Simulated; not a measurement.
**C: short molecular dynamics**

Computed with an electronic-structure code (DFT PBEsol, scalar-relativistic, plane waves, PAW, unless a step's input says otherwise).

## (1) The structure to begin with

Symmetry: Fmmm, No. 69, orthorhombic system. Conventional cell: a = 2.456 Å, b = 4.254 Å, c = 6.696 Å, α = 90.00°, β = 90.00°, γ = 90.00°. C (site symmetry m2m) is surrounded by 3 C at 1.42 Å.

Coordinates:

```xyz
18
Lattice="1.2280 4.2540 3.3480 -1.2280 -4.2540 3.3480 4.9120 -2.1270 -3.3480" Properties=species:S:1:pos:R:3 pbc="T T T"
C     4.9120    0.7090    0.0000
C     3.6840   -5.6720    0.0000
C     0.0000   -1.4180    3.3480
C     2.4560   -1.4180    3.3480
C     2.4560   -3.5450    0.0000
C     3.6840   -1.4180    0.0000
C     1.2280    0.7090    3.3480
C     1.2280   -1.4180    0.0000
C     2.4560    0.7090    0.0000
C     3.6840   -0.7090    3.3480
C     3.6840   -2.8360    0.0000
C     4.9120   -0.7090    0.0000
C     2.4560    1.4180    3.3480
C     2.4560   -0.7090    0.0000
C     2.4560   -2.8360    3.3480
C     1.2280    3.5450    3.3480
C     0.0000   -2.8360    3.3480
C     1.2280   -0.7090    3.3480
```

No relaxation comes first: the listed cell is the starting point.

## (2) The perfect supercell on the trajectory's mesh

Contents of input.yaml:

```yaml
crystal:
  lattice:
    - [1.228, 4.254, 3.348]
    - [-1.228, -4.254, 3.348]
    - [4.912, -2.127, -3.348]
  atoms:
    - { symbol: C, position: [0.7222233333, 0.1296277778, 0.8518511111] }
    - { symbol: C, position: [0.0555566667, 0.9074055556, 0.9629622222] }
    - { symbol: C, position: [0.38889, 0.6851833333, 0.0740733333] }
    - { symbol: C, position: [0.7222233333, 0.7962944444, 0.5185177778] }
    - { symbol: C, position: [0.0555566667, 0.5740722222, 0.6296288889] }
    - { symbol: C, position: [0.38889, 0.35185, 0.74074] }
    - { symbol: C, position: [0.7222233333, 0.4629611111, 0.1851844444] }
    - { symbol: C, position: [0.0555566667, 0.2407388889, 0.2962955556] }
    - { symbol: C, position: [0.38889, 0.0185166667, 0.4074066667] }
    - { symbol: C, position: [0.9444433333, 0.7592611111, 0.7037044444] }
    - { symbol: C, position: [0.2777766667, 0.5370388889, 0.8148155556] }
    - { symbol: C, position: [0.61111, 0.3148166667, 0.9259266667] }
    - { symbol: C, position: [0.9444433333, 0.4259277778, 0.3703711111] }
    - { symbol: C, position: [0.2777766667, 0.2037055556, 0.4814822222] }
    - { symbol: C, position: [0.61111, 0.9814833333, 0.5925933333] }
    - { symbol: C, position: [0.9444433333, 0.0925944444, 0.0370377778] }
    - { symbol: C, position: [0.2777766667, 0.8703722222, 0.1481488889] }
    - { symbol: C, position: [0.61111, 0.64815, 0.25926] }
  symmetry: { detect: false }
basis:
  ecutwfc: 420
kpoints:
  mp_grid: { grid: [2, 2, 2], shift: [0.5, 0.5, 0.5] }
hamiltonian:
  xc: pbesol
scf:
  occupations: { method: gaussian, width: 0.1 }
output:
  forces: true
  stress: true
  eigenvalues: true
```

On the command line:

```
$ dft run input.yaml --threads 4 --pin off --max-ram 5120MiB --backend cpu --events-out ev --progress --plain --runs-dir out
```

Q: Estimate wall time and peak memory on 4 threads of Intel Xeon Platinum 8259CL at 2.50GHz (Skylake/Cascade Lake), shared host.

About 2.1 s, with a peak of 0.51 GiB.
